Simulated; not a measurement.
# YbSb: equation of state

How stiff is YbSb, and at what volume does the pressure vanish? The cell is scaled evenly, atoms carried along, and solved with LAPW, PAW and all-electron datasets made for the crystal.

Computed with an electronic-structure code (DFT PBEsol, scalar-relativistic, unless a step's input says otherwise).

**1. The starting structure**

It takes space group Fm-3m (No. 225, cubic). Conventional cell: a = 6.381 Å, b = 6.381 Å, c = 6.381 Å, α = 90.00°, β = 90.00°, γ = 90.00°. Around Yb (site symmetry m-3m) lie 6 Sb at 3.19 Å. Sb (site symmetry m-3m) is surrounded by 6 Yb at 3.19 Å.

Structure file:

```cif
data_structure
_symmetry_space_group_name_H-M 'Fm-3m'
_symmetry_Int_Tables_number 225
_cell_length_a 6.3812
_cell_length_b 6.3812
_cell_length_c 6.3812
_cell_angle_alpha 90.000
_cell_angle_beta 90.000
_cell_angle_gamma 90.000
_cell_volume 259.84
loop_
_atom_site_label
_atom_site_type_symbol
_atom_site_symmetry_multiplicity
_atom_site_Wyckoff_symbol
_atom_site_fract_x
_atom_site_fract_y
_atom_site_fract_z
_atom_site_occupancy
Yb1 Yb 4 a 0.00000 0.00000 0.00000 1
Sb1 Sb 4 b 0.50000 0.00000 0.00000 1
```

The file gives the conventional cell by its symmetry; the runs use the cell typed in the input.

Structure from a Materials Project entry, not relaxed further.

Atoms are numbered in the order of the input: Yb1, Sb2.

**2. Volume × 0.96, LAPW**

input.yaml

```yaml
crystal:
  lattice:
    - [0.0, 3.147462714, 3.147462714]
    - [3.147462714, 0.0, 3.147462714]
    - [3.147462714, 3.147462714, 0.0]
  atoms:
    - { symbol: Yb, position: [0.0, 0.0, 0.0] }
    - { symbol: Sb, position: [0.5, 0.5, 0.5] }
kpoints:
  mp_grid: { grid: [10, 10, 10] }
scf:
  occupations: { method: fermi_dirac, width: 0.03 }
hamiltonian:
  xc: pbesol
  pseudopotentials: { kind: all_electron, lapw: { basis_error: 0.00025 } }
output:
  forces: true
  stress: true
  eigenvalues: true
```

The log of the run, cut to the lines that bear on the results:

```text
LAPW: plane waves up to 8.280 Å⁻¹, error target 2.5e-4 eV per atom; small_component_spin mean_spin; Sb in spheres of 1.468 Å, 23 of its electrons in bands, Dirac shells []; Yb in spheres of 1.679 Å, 34 of its electrons in bands, Dirac shells []
[...]
Pseudopotentials: kind: all_electron
Pseudopotential: Yb, LAPW, valence charge 34, Koelling and Harmon's equation, gaussian nucleus
Pseudopotential: Sb, LAPW, valence charge 23, Koelling and Harmon's equation, gaussian nucleus
Functional definition: PBEsol
[...]
Crystal: 2 atoms, lattice volume = 62.361 Å³
Basis set: ecut = 261.1813631826614 eV, 609 PW (Γ), exchange–correlation at level 2
Bands: 35, of which v1, the nominal top of the filled ones, is band 29 counted from 1 (28 counted from 0)
Symmetry: 48 space group operations
Space group: Fm-3m (ITA 225), of the structure as read, at distance tolerance 4.0e-5 Å
k-points: 47 of 1000
[...]
SCF iter   1: F=—  HF=-558721.641495 eV  |F-HF|=—  |Δ(HF+E_count)|=         —  Δρ=5.81e-2  dr2=4.99e0  ethr=8.75e-3  ⟨swp⟩=2.0  Hψ=10481  notcnv=0
[...]
the basis was enlarged: its passes take 1.2 MiB over the memory plan, 1 of 1 planned eigensolver slots
[...]
SCF iter  11: F=-558718.147188 eV  HF=-558718.147188 eV  |F-HF|=6.40e-9  |Δ(HF+E_count)|=   3.49e-9  Δρ=1.06e-6  dr2=1.15e-9  ethr=7.04e-11  ⟨swp⟩=2.0  Hψ=4870  notcnv=0
[...]
SCF converged after 11 iterations
Free energy (F): -558718.147188 eV
[...]
E sigma→0 (E₀):  -558718.141899 eV
Entropy (-TS):   -0.010578 eV (-5.289 meV/atom)
Fermi energy:    11.760405 eV
[...]
--- Forces (eV/Å), atoms counted from 1 ---
  atom   1  Yb    -0.00000000     0.00000000    -0.00000000
  atom   2  Sb     0.00000000    -0.00000000    -0.00000000
[...]
--- Stress (GPa, compression-positive) ---
       -3.576704       0.000000       0.000000
        0.000000      -3.576704       0.000000
        0.000000       0.000000      -3.576704
  P = ⅓ Tr σ = -3.5767 GPa (-35.767 kbar)
--- Band table (eV; the first three rows and the last of 47) ---
[...]
```

Run time: 28 s. Hardware: 1 thread, shared host.

In short: pressure -3.58 GPa; no gap.

**3. Volume × 0.96, PAW**

Changes to input.yaml since step 2:

```diff
@@ -14,3 +14,3 @@
   xc: pbesol
-  pseudopotentials: { kind: all_electron, lapw: { basis_error: 0.00025 } }
+  pseudopotentials: { kind: paw }
 output:
@@ -19 +19,2 @@
   eigenvalues: true
+  efg: { contact_densities: true }
```

The log of the run, cut to the lines that bear on the results:

```text
Sb, Yb: output.efg is read without spin–orbit coupling, which moves field gradients at and beside such atoms by some per cent and up to a factor of two; PAW files take it under magnetization.noncollinear and magnetization.spin_orbit
[...]
Pseudopotentials: kind: paw
Pseudopotential: Yb, paw, valence charge 24, recommended cutoff 420 eV (normal)
Pseudopotential: Sb, paw, valence charge 15, recommended cutoff 420 eV (normal)
[... 1 set-up line as earlier in the session ...]
[...]
Crystal: 2 atoms, lattice volume = 62.361 Å³
Basis set: ecut = 420 eV, 1243 PW (Γ), exchange–correlation on 60×60×60 points (8 copies of the dense FFT grid, shifted against one another)
Bands: 24, of which v1, the nominal top of the filled ones, is band 20 counted from 1 (19 counted from 0)
[... 2 set-up lines as earlier in the session ...]
k-points: 47 of 1000
[...]
Free energy (F): -20086.264132 eV
[...]
E sigma→0 (E₀):  -20086.258821 eV
Entropy (-TS):   -0.010623 eV (-5.312 meV/atom)
Fermi energy:    9.792063 eV
[...]
--- Forces (eV/Å), atoms counted from 1 ---
  atom   1  Yb    -0.00000000     0.00000000     0.00000000
  atom   2  Sb     0.00000000    -0.00000000    -0.00000000
[...]
--- Stress (GPa, compression-positive) ---
       -3.594596       0.000000       0.000000
        0.000000      -3.594596       0.000000
        0.000000       0.000000      -3.594596
  P = ⅓ Tr σ = -3.5946 GPa (-35.946 kbar)
--- PAW observables at the nuclei: V_zz in 10²¹ V/m², potentials from the cell's mean, atoms counted from 1 ---
  atom   1  Yb V_zz =    -0.000000   η = 0.0000   by run symmetry: forbidden
            electrostatic potential = -13558.877364 V   contact ρ = 6420781.999944 e/Å³
  atom   2  Sb V_zz =    -0.000000   η = 0.0000   by run symmetry: forbidden
            electrostatic potential = -8410.479217 V   contact ρ = 1348137.696073 e/Å³
--- Band table (eV; the first three rows and the last of 47) ---
[... band rows left out ...]
[...]
```

Run time: 6.5 s. Hardware: 1 thread, shared host.

Result: pressure -3.59 GPa; no gap.

**4. Volume × 0.96, crystal datasets**

Changes to input.yaml since step 3:

```diff
@@ -14,3 +14,3 @@
   xc: pbesol
-  pseudopotentials: { kind: paw }
+  pseudopotentials: { kind: all_electron, datasets: crystal }
 output:
```

The log of the run, cut to the lines that bear on the results:

```text
[...]
Sb, Yb: output.efg is read without spin–orbit coupling, which moves field gradients at and beside such atoms by some per cent and up to a factor of two; PAW files take it under magnetization.noncollinear and magnetization.spin_orbit
[...]
[... 1 set-up line as earlier in the session ...]
Pseudopotential: Yb, paw, valence charge 24, recommended cutoff 280 eV (normal), Koelling and Harmon's equation, gaussian nucleus
Pseudopotential: Sb, paw, valence charge 15, recommended cutoff 280 eV (normal), Koelling and Harmon's equation, gaussian nucleus
[... 1 set-up line as earlier in the session ...]
[...]
Crystal: 2 atoms, lattice volume = 62.361 Å³
Basis set: ecut = 280 eV, 645 PW (Γ), exchange–correlation on 50×50×50 points (8 copies of the dense FFT grid, shifted against one another)
Bands: 24, of which v1, the nominal top of the filled ones, is band 20 counted from 1 (19 counted from 0)
[...]
Fermi energy:    11.760372 eV
[...]
  The terms above E_closure are by the made datasets' own strengths, without shells solved beside the bands.
--- Forces (eV/Å), atoms counted from 1 ---
  atom   1  Yb    -0.00000000     0.00000000     0.00000000
  atom   2  Sb     0.00000000    -0.00000000    -0.00000000
[...]
--- Stress (GPa, compression-positive) ---
       -3.576548      -0.000000      -0.000000
        0.000000      -3.576548      -0.000000
        0.000000      -0.000000      -3.576548
  P = ⅓ Tr σ = -3.5765 GPa (-35.765 kbar)
--- PAW observables at the nuclei: V_zz in 10²¹ V/m², potentials from the cell's mean, atoms counted from 1 ---
  atom   1  Yb V_zz =    -0.000000   η = 0.0000   by run symmetry: forbidden
            electrostatic potential = -13556.294345 V   contact ρ = 6418024.503167 e/Å³
  atom   2  Sb V_zz =    +0.000000   η = 0.0000   by run symmetry: forbidden
            electrostatic potential = -8408.524900 V   contact ρ = 1348009.384861 e/Å³
--- Band table (eV; the first three rows and the last of 47) ---
[... band rows left out ...]
[...]
```

Run time: 13 s. Hardware: 1 thread, shared host.

Result: pressure -3.58 GPa; no gap.

**5. Volume × 0.98, LAPW**

input.yaml

```yaml
crystal:
  lattice:
    - [0.0, 3.1691700394, 3.1691700394]
    - [3.1691700394, 0.0, 3.1691700394]
    - [3.1691700394, 3.1691700394, 0.0]
  atoms:
    - { symbol: Yb, position: [0.0, 0.0, 0.0] }
    - { symbol: Sb, position: [0.5, 0.5, 0.5] }
kpoints:
  mp_grid: { grid: [10, 10, 10] }
scf:
  occupations: { method: fermi_dirac, width: 0.03 }
hamiltonian:
  xc: pbesol
  pseudopotentials: { kind: all_electron, lapw: { basis_error: 0.00025 } }
output:
  forces: true
  stress: true
  eigenvalues: true
```

The log of the run, cut to the lines that bear on the results:

```text
LAPW: plane waves up to 8.215 Å⁻¹, error target 2.5e-4 eV per atom; small_component_spin mean_spin; Sb in spheres of 1.477 Å, 23 of its electrons in bands, Dirac shells []; Yb in spheres of 1.692 Å, 34 of its electrons in bands, Dirac shells []
[...]
[... 4 set-up lines as earlier in the session ...]
[...]
Crystal: 2 atoms, lattice volume = 63.660 Å³
Basis set: ecut = 257.1369213650268 eV, 609 PW (Γ), exchange–correlation at level 2
Bands: 35, of which v1, the nominal top of the filled ones, is band 29 counted from 1 (28 counted from 0)
[... 2 set-up lines as earlier in the session ...]
k-points: 47 of 1000
[...]
SCF iter   1: F=—  HF=-558721.534391 eV  |F-HF|=—  |Δ(HF+E_count)|=         —  Δρ=5.65e-2  dr2=4.91e0  ethr=8.60e-3  ⟨swp⟩=2.0  Hψ=10481  notcnv=0
[...]
the basis was enlarged: its passes take 1.2 MiB over the memory plan, 1 of 1 planned eigensolver slots
[...]
SCF iter  11: F=-558718.115484 eV  HF=-558718.115484 eV  |F-HF|=5.36e-8  |Δ(HF+E_count)|=   8.11e-8  Δρ=2.26e-6  dr2=7.15e-9  ethr=4.39e-10  ⟨swp⟩=2.0  Hψ=4897  notcnv=0
[...]
SCF converged after 11 iterations
Free energy (F): -558718.115484 eV
[...]
E sigma→0 (E₀):  -558718.110032 eV
Entropy (-TS):   -0.010905 eV (-5.453 meV/atom)
Fermi energy:    11.443816 eV
[...]
--- Forces (eV/Å), atoms counted from 1 ---
  atom   1  Yb    -0.00000000     0.00000000     0.00000000
  atom   2  Sb     0.00000000     0.00000000     0.00000000
[...]
--- Stress (GPa, compression-positive) ---
       -4.229609      -0.000000       0.000000
       -0.000000      -4.229609      -0.000000
        0.000000      -0.000000      -4.229609
  P = ⅓ Tr σ = -4.2296 GPa (-42.296 kbar)
--- Band table (eV; the first three rows and the last of 47) ---
[...]
```

It took 28 s on 1 thread, shared host.

This run gives: pressure -4.23 GPa; no gap.

**6. Volume × 0.98, PAW**

Changes to input.yaml since step 5:

```diff
@@ -14,3 +14,3 @@
   xc: pbesol
-  pseudopotentials: { kind: all_electron, lapw: { basis_error: 0.00025 } }
+  pseudopotentials: { kind: paw }
 output:
@@ -19 +19,2 @@
   eigenvalues: true
+  efg: { contact_densities: true }
```

The log of the run, cut to the lines that bear on the results:

```text
Sb, Yb: output.efg is read without spin–orbit coupling, which moves field gradients at and beside such atoms by some per cent and up to a factor of two; PAW files take it under magnetization.noncollinear and magnetization.spin_orbit
[...]
[... 4 set-up lines as earlier in the session ...]
[...]
Crystal: 2 atoms, lattice volume = 63.660 Å³
Basis set: ecut = 420 eV, 1243 PW (Γ), exchange–correlation on 60×60×60 points (8 copies of the dense FFT grid, shifted against one another)
Bands: 24, of which v1, the nominal top of the filled ones, is band 20 counted from 1 (19 counted from 0)
[... 2 set-up lines as earlier in the session ...]
k-points: 47 of 1000
[...]
Free energy (F): -20086.232276 eV
[...]
E sigma→0 (E₀):  -20086.226799 eV
Entropy (-TS):   -0.010954 eV (-5.477 meV/atom)
Fermi energy:    9.515477 eV
[...]
--- Forces (eV/Å), atoms counted from 1 ---
  atom   1  Yb    -0.00000000     0.00000000    -0.00000000
  atom   2  Sb     0.00000000     0.00000000     0.00000000
[...]
--- Stress (GPa, compression-positive) ---
       -4.246691       0.000000      -0.000000
       -0.000000      -4.246691       0.000000
       -0.000000       0.000000      -4.246691
  P = ⅓ Tr σ = -4.2467 GPa (-42.467 kbar)
--- PAW observables at the nuclei: V_zz in 10²¹ V/m², potentials from the cell's mean, atoms counted from 1 ---
  atom   1  Yb V_zz =    +0.000000   η = 0.0000   by run symmetry: forbidden
            electrostatic potential = -13558.568286 V   contact ρ = 6420778.566855 e/Å³
  atom   2  Sb V_zz =    +0.000000   η = 0.0000   by run symmetry: forbidden
            electrostatic potential = -8410.156457 V   contact ρ = 1348138.419055 e/Å³
--- Band table (eV; the first three rows and the last of 47) ---
[... band rows left out ...]
[...]
```

Run time: 6.5 s. Hardware: 1 thread, shared host.

This run gives: pressure -4.25 GPa; no gap.

(Part 1 of 2 ends here.)
